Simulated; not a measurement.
# Ag3Au4: reference runs

How does Ag3Au4 come out in PBE? The cell is run as given.

Everything below comes from runs of the program. Logs are shortened: lines on timing, memory, paths and dates and some standing lists are left out, and cuts for length are marked.

**1. The cell of the first run**

The cell holds a slab with vacuum, 7 atoms: a = 2.915 Å, b = 2.915 Å, c = 29.192 Å, α = 90.00°, β = 90.00°, γ = 120.00°.

**2. Single point, PBE (the (0 0 1) slab of AgAu, cut from the database cell, not relaxed)**

File input.yaml:

```yaml
crystal:
  lattice:
    - [2.9151757342, 0.0, 0.0]
    - [-1.4575878671, 2.5246162423, 0.0]
    - [0.0, 0.0, 29.1919232349]
  atoms:
    - { symbol: Au, position: [0.3333333333, 0.6666666667, 0.2569203796] }
    - { symbol: Ag, position: [0.6666666667, 0.3333333333, 0.3379469198] }
    - { symbol: Au, position: [0.0, 0.0, 0.4189734599] }
    - { symbol: Ag, position: [0.3333333334, 0.6666666667, 0.5] }
    - { symbol: Au, position: [0.6666666667, 0.3333333333, 0.5810265401] }
    - { symbol: Ag, position: [0.0, 0.0, 0.6620530802] }
    - { symbol: Au, position: [0.3333333334, 0.6666666667, 0.7430796204] }
hamiltonian:
  xc: pbe
  pseudopotentials: { kind: paw }
kpoints:
  mp_grid: { grid: [10, 10, 1] }
scf:
  occupations: { method: fermi_dirac, width: 0.05 }
output:
  forces: true
  eigenvalues: true
efield:
  axis: 3
  dipole_correction: true
  ramp_width: 0.04
```

Potentials or basis: built-in PAW.

On the command line:

```sh
$ dft run input.yaml --threads 4 --pin off --max-ram 11264MiB --backend cpu --events-out ev --progress --plain --runs-dir out
```

Log:

```text
Warning: RAYON_NUM_THREADS=4 ignored (pool sized by the plan → 4); use --threads N
Engine: dft, aarch64-unknown-linux-gnu
Pseudopotentials: kind: paw
Pseudopotential: Au, paw, valence charge 19, recommended cutoff 420 eV (normal), Au.paw
Pseudopotential: Ag, paw, valence charge 19, recommended cutoff 420 eV (normal), Ag.paw
Functional definition: PBE
  parameter kappa = 0.804
  parameter beta = 0.06672455060314922
  exchange = pbe_x(kappa = kappa, mu = beta*pi^2/3)
  correlation = pbe_c(beta = beta)
Crystal: 7 atoms, lattice volume = 214.844 Å³
Basis set: ecut = 420 eV, 4153 PW (Γ), exchange–correlation on 40×40×400 points (8 copies of the dense FFT grid, shifted against one another)
Bands: 80, of which v1, the nominal top of the filled ones, is band 67 counted from 1 (66 counted from 0)
Symmetry: 6 space group operations
k-points: 14 of 100 (time reversal used)
Non-local potential: Au, projectors of the file, l = 0: 3, l = 1: 2, l = 2: 2, l = 3: 1
Non-local potential: Ag, projectors of the file, l = 0: 3, l = 1: 2, l = 2: 2, l = 3: 1
PAW form: soft (Blöchl's): semilocal exchange-correlation on the pseudo side does not see the compensation charge
PAW one-centre angular grid: Au, 590 points (default); XC on 64 Gauss nodes
PAW one-centre angular grid: Ag, 590 points (default); XC on 64 Gauss nodes
Initial density: superposition of atomic densities (neutral atoms: chi_scale 0, normalization atom), corrected by the library's trained network
Initial wavefunctions: pseudopotential atomic-orbital guess
Functional: x = pbe(κ = 0.804, μ = 0.2195149727645171), c = pbe(β = 0.06672455060314922)
SCF iter   1: F=—  HF=-75368.660873 eV  |F-HF|=—  |Δ(HF+E_count)|=         —  Δρ=2.45e-3  dr2=3.23e-1  ethr=1.77e-3  p=0.000 e·Å  D=1.72e-13 V/Å  ΔV_dip=-0.00 eV  dr2_dipole=1.08e-7  V_vac-E_F(+/−)=4.57/4.57 eV  ⟨swp⟩=6.9  Hψ=4416  notcnv=0  defer=32
efield: sawtooth ramp at fractional position 0.9800 (placed from the atoms, in the widest stretch of the axis that holds none; the zero of the levels goes with the place), width 0.0400; the density the first Hamiltonian is built on has a dipole p = 0.000 e·Å; the dipole correction subtracts the counter field D = 1.72e-13 V/Å, which shifts the + side's vacuum level by -0.00 eV against the − side's; the planar-averaged density in the ramp window peaks in size at 2.9e-5 e/Å³
preconditioner: auto → LDOS  [insulator: Δε(μ)=0.279 eV  Ē_g=9.608 eV  σ=0.050 eV  W_gap=0.55  n_scr=40 (ndim 8)  ℏωp=22.2 eV  f_vac=0.406  D(μ)=2.31/eV (n_scr^D=12)  ε∞_Penn≈6.4  β→1.0]
SCF iter   2: F=—  HF=-75368.660357 eV  |F-HF|=—  |Δ(HF+E_count)|=   5.16e-4  Δρ=1.99e-3  dr2=9.86e-2  ethr=2.43e-4  p=-0.000 e·Å  D=-5.33e-6 V/Å  ΔV_dip=0.00 eV  dr2_dipole=6.39e-9  V_vac-E_F(+/−)=4.85/4.85 eV  ⟨swp⟩=2.5  Hψ=1491  notcnv=0  defer=76
SCF iter   3: F=—  HF=-75368.654593 eV  |F-HF|=—  |Δ(HF+E_count)|=   5.76e-3  Δρ=3.66e-4  dr2=1.87e-3  ethr=7.41e-5  p=-0.000 e·Å  D=-3.95e-6 V/Å  ΔV_dip=0.00 eV  dr2_dipole=5.28e-8  V_vac-E_F(+/−)=4.82/4.82 eV  ⟨swp⟩=2.4  Hψ=1207  notcnv=0  defer=76
SCF iter   4: F=—  HF=-75368.654940 eV  |F-HF|=—  |Δ(HF+E_count)|=   3.47e-4  Δρ=2.68e-4  dr2=3.69e-4  ethr=1.41e-6  p=-0.000 e·Å  D=-2.41e-6 V/Å  ΔV_dip=0.00 eV  dr2_dipole=1.24e-9  V_vac-E_F(+/−)=4.83/4.83 eV  ⟨swp⟩=2.7  Hψ=2025  notcnv=0  defer=76
SCF iter   5: F=—  HF=-75368.654875 eV  |F-HF|=—  |Δ(HF+E_count)|=   6.49e-5  Δρ=7.22e-5  dr2=3.46e-5  ethr=2.78e-7  p=-0.000 e·Å  D=-2.04e-6 V/Å  ΔV_dip=0.00 eV  dr2_dipole=7.95e-9  V_vac-E_F(+/−)=4.84/4.84 eV  ⟨swp⟩=2.1  Hψ=1624  notcnv=0  defer=76
SCF iter   6: F=—  HF=-75368.654826 eV  |F-HF|=—  |Δ(HF+E_count)|=   4.94e-5  Δρ=5.85e-5  dr2=1.54e-5  ethr=2.60e-8  p=-0.000 e·Å  D=-5.42e-7 V/Å  ΔV_dip=0.00 eV  dr2_dipole=1.82e-9  V_vac-E_F(+/−)=4.85/4.85 eV  ⟨swp⟩=2.6  Hψ=2057  notcnv=0  defer=75
SCF iter   7: F=—  HF=-75368.654823 eV  |F-HF|=—  |Δ(HF+E_count)|=   3.00e-6  Δρ=1.12e-5  dr2=1.12e-6  ethr=1.16e-8  p=-0.000 e·Å  D=-4.41e-7 V/Å  ΔV_dip=0.00 eV  dr2_dipole=3.99e-11  V_vac-E_F(+/−)=4.86/4.86 eV  ⟨swp⟩=2.1  Hψ=1581  notcnv=0  defer=75
SCF iter   8: F=—  HF=-75368.654823 eV  |F-HF|=—  |Δ(HF+E_count)|=   5.16e-8  Δρ=5.79e-6  dr2=1.62e-7  ethr=8.46e-10  p=-0.000 e·Å  D=-2.03e-7 V/Å  ΔV_dip=0.00 eV  dr2_dipole=8.86e-11  V_vac-E_F(+/−)=4.86/4.86 eV  ⟨swp⟩=2.1  Hψ=1632  notcnv=0  defer=75
SCF iter   9: F=-75368.654823 eV  HF=-75368.654823 eV  |F-HF|=5.09e-10  |Δ(HF+E_count)|=   1.53e-8  Δρ=1.30e-6  dr2=8.65e-9  ethr=7.52e-11  p=-0.000 e·Å  D=-1.06e-7 V/Å  ΔV_dip=0.00 eV  dr2_dipole=8.49e-12  V_vac-E_F(+/−)=4.86/4.86 eV  ⟨swp⟩=14.3  Hψ=5469  notcnv=0
SCF 1 converged in 9 iterations: F = -75368.654823 eV  dr2 = 8.65e-9
SCF converged after 9 iterations
Free energy (F): -75368.654823 eV
Harris-Foulkes:  -75368.654823 eV  (|F-HF|=5.09e-10)
Internal energy: -75368.638177 eV  (E = F + TS)
E sigma→0 (E₀):  -75368.646500 eV
Entropy (-TS):   -0.016646 eV (-2.378 meV/atom)
Fermi energy:    8.524879 eV
Dipole field:    D = 0.000004 V/Å  (p = 0.000004 e·Å, saw-weighted, corrected)
Work function:   Φ+ = 4.8581 eV   Φ− = 4.8582 eV
Levels:          The Fermi level and band energies are counted from a zero that moves with the ramp; work functions are not
--- Per-component energies (eV) ---
  E_band       = -2934.970339
  E_kinetic    = 3998.997849
  E_local      = -215798.597543  (includes V_loc(G=0)·N_el)
  E_nonlocal   = 537.351911
  E_hartree    = 106406.198245
  E_xc         = -1464.792100
  E_vxc        = -1802.957141  (∫ρ·V_xc dr)
  E_paw        = -50533.574194  (= ΣΔE_a)
  E_vpaw       = -2682.177645  (= ΣTr[D̂ρ^β])
  E_aug_tail   = 0.006874  (compensation charges beyond the density's cutoff)
  E_efield     = 0.000000  (sawtooth field / dipole correction)
  E_vefield    = 0.000000  (∫n·V_field dr)
  E_ewald      = 81485.770782
  E_smearing   = -0.016646  (= −TS)
  E_closure    = -0.000000  (closes the sum)
  Σ components = -75368.654823   (vs F -75368.654823, Δ=0.00e0)
--- Forces (eV/Å), atoms counted from 1 ---
  atom   1  Au    -0.00000000     0.00000000    -0.11370110
  atom   2  Ag     0.00000000    -0.00000000     0.06680505
  atom   3  Au    -0.00000000     0.00000000    -0.03278778
  atom   4  Ag    -0.00000000    -0.00000000    -0.00000329
  atom   5  Au     0.00000000    -0.00000000     0.03279246
  atom   6  Ag    -0.00000000     0.00000000    -0.06680483
  atom   7  Au     0.00000000    -0.00000000     0.11370099
  max |Σ_I F_I| component: 1.50e-6 eV/Å
--- Band table (eV; the first three rows and the last of 14) ---
  k-point 0: bands = ["-96.8144", "-96.8144", "-96.6523", "-96.6523", "-83.4300", "-83.4003", "-83.4003", "-48.3035", "-48.3009", "-48.1738", "-48.1738", "-48.1738", "-48.1738", "-48.0548", "-48.0548", "-48.0548", "-48.0548", "-48.0465", "-48.0465", "-46.8975", "-46.8744", "-46.8742", "-46.8619", "-46.8619", "-46.8327", "-46.8327", "-46.8327", "-46.8327", "-0.1305", "0.2632", "0.8474", "1.0114", "1.9925", "2.0917", "2.1517", "3.7681", "3.7681", "3.8074", "3.8078", "3.8432", "3.8432", "3.8997", "3.8997", "3.9012", "3.9704", "3.9704", "4.1182", "4.1182", "4.1716", "4.3237", "4.3237", "4.3747", "4.3747", "4.9123", "4.9123", "4.9941", "5.0008", "5.0008", "5.0481", "5.0481", "5.7020", "5.7020", "5.8966", "5.8966", "6.0786", "6.0786", "6.1551", "6.1551", "6.3067", "7.9699", "8.4911", "12.5956", "13.1967", "13.3696", "14.6485", "14.9666", "16.6716", "17.1371", "19.0656", "19.8201"]
  k-point 1: bands = ["-96.8137", "-96.8137", "-96.6517", "-96.6517", "-83.4291", "-83.3994", "-83.3994", "-48.3015", "-48.2992", "-48.1882", "-48.1881", "-48.1775", "-48.1774", "-48.0691", "-48.0691", "-48.0584", "-48.0584", "-48.0448", "-48.0448", "-46.8964", "-46.8735", "-46.8732", "-46.8724", "-46.8646", "-46.8434", "-46.8434", "-46.8354", "-46.8354", "0.1606", "0.5496", "1.1373", "1.3049", "2.1888", "2.2954", "2.3699", "3.5659", "3.6259", "3.6693", "3.7950", "3.8110", "3.8892", "3.8957", "3.9541", "3.9705", "4.0324", "4.0424", "4.0857", "4.1212", "4.2332", "4.2965", "4.3386", "4.4460", "4.5395", "4.5562", "4.8540", "4.8710", "4.9598", "5.0239", "5.1142", "5.1819", "5.2725", "5.6627", "5.6962", "5.7103", "5.8836", "6.0654", "6.1509", "6.2550", "7.1679", "8.5564", "9.2408", "12.7258", "13.4114", "13.5870", "14.8814", "15.1534", "16.9061", "17.3325", "19.3197", "19.9886"]
  k-point 2: bands = ["-96.8120", "-96.8120", "-96.6500", "-96.6500", "-83.4265", "-83.3969", "-83.3969", "-48.2965", "-48.2949", "-48.2257", "-48.2255", "-48.1870", "-48.1869", "-48.1065", "-48.1065", "-48.0680", "-48.0680", "-48.0403", "-48.0403", "-46.9005", "-46.8934", "-46.8717", "-46.8714", "-46.8714", "-46.8704", "-46.8704", "-46.8426", "-46.8426", "0.9432", "1.2904", "1.8465", "2.0021", "2.5666", "2.7063", "2.8552", "3.1603", "3.3740", "3.4763", "3.5086", "3.5889", "3.6398", "4.0021", "4.0155", "4.0955", "4.1013", "4.2244", "4.2551", "4.2799", "4.3609", "4.3861", "4.3983", "4.4529", "4.5012", "4.5382", "4.7175", "4.9505", "5.0577", "5.1376", "5.1478", "5.2542", "5.3470", "5.4068", "5.6591", "5.7549", "5.8403", "6.0393", "6.1511", "7.0287", "8.1857", "9.6452", "10.7589", "13.1656", "14.0569", "14.2752", "15.5690", "15.7439", "17.5790", "17.9013", "19.5610", "19.8629"]
  k-point 13: bands = ["-96.8069", "-96.8069", "-96.6448", "-96.6448", "-83.4189", "-83.3892", "-83.3892", "-48.2916", "-48.2910", "-48.2813", "-48.2812", "-48.2637", "-48.2634", "-48.1720", "-48.1720", "-48.1444", "-48.1444", "-48.0265", "-48.0265", "-46.9496", "-46.9289", "-46.9205", "-46.9205", "-46.8999", "-46.8999", "-46.8845", "-46.8618", "-46.8618", "2.6335", "2.6958", "2.8584", "2.8665", "2.9831", "3.0538", "3.2018", "3.2378", "3.2537", "3.2736", "3.3348", "3.4070", "3.5930", "3.7984", "3.8979", "3.9495", "4.0956", "4.2635", "4.4418", "4.4501", "4.6445", "4.6466", "4.8353", "4.8663", "5.0357", "5.0699", "5.1544", "5.1763", "5.5516", "5.7062", "5.7517", "5.9449", "5.9811", "6.0841", "6.1210", "9.9395", "10.2703", "10.7902", "11.3127", "12.1396", "12.1563", "12.6244", "12.7006", "12.9132", "13.5310", "13.7306", "14.0410", "14.5247", "14.6391", "14.8413", "15.9626", "16.3456"]
```

Run time: 5.7 s. Hardware: 4 threads of Arm Neoverse V1, shared host; peak memory 0.66 GiB.

What came out:

| Quantity | Value |
| --- | --- |
| Free energy | -75368.6548 eV |
| Largest force | 0.114 eV/Å |
| Band gap on the k mesh | none (metal or under the smearing width) |
| Work function of the upper face | 4.86 eV |
| Work function of the lower face | 4.86 eV |
| Dipole across the slab | 0.000 e·Å |

Forces on the atoms (eV/Å):
```
Au   0.000  0.000 -0.114
Ag   0.000  0.000  0.067
Au   0.000  0.000 -0.033
Ag   0.000  0.000  0.000
Au   0.000  0.000  0.033
Ag   0.000  0.000 -0.067
Au   0.000  0.000  0.114
```

Levels at points of the mesh, in eV from the Fermi level:
```tsv
k point	band 65	band 66	band 67	band 68	band 69	band 70
(0.00, 0.00, 0.00)	-2.45	-2.45	-2.37	-2.37	-2.22	-0.55
(0.00, -0.50, 0.00)	0.25	0.73	0.84	1.22	1.37	1.39
```

Spin-orbit coupling is left out, which matters for the levels of Au.
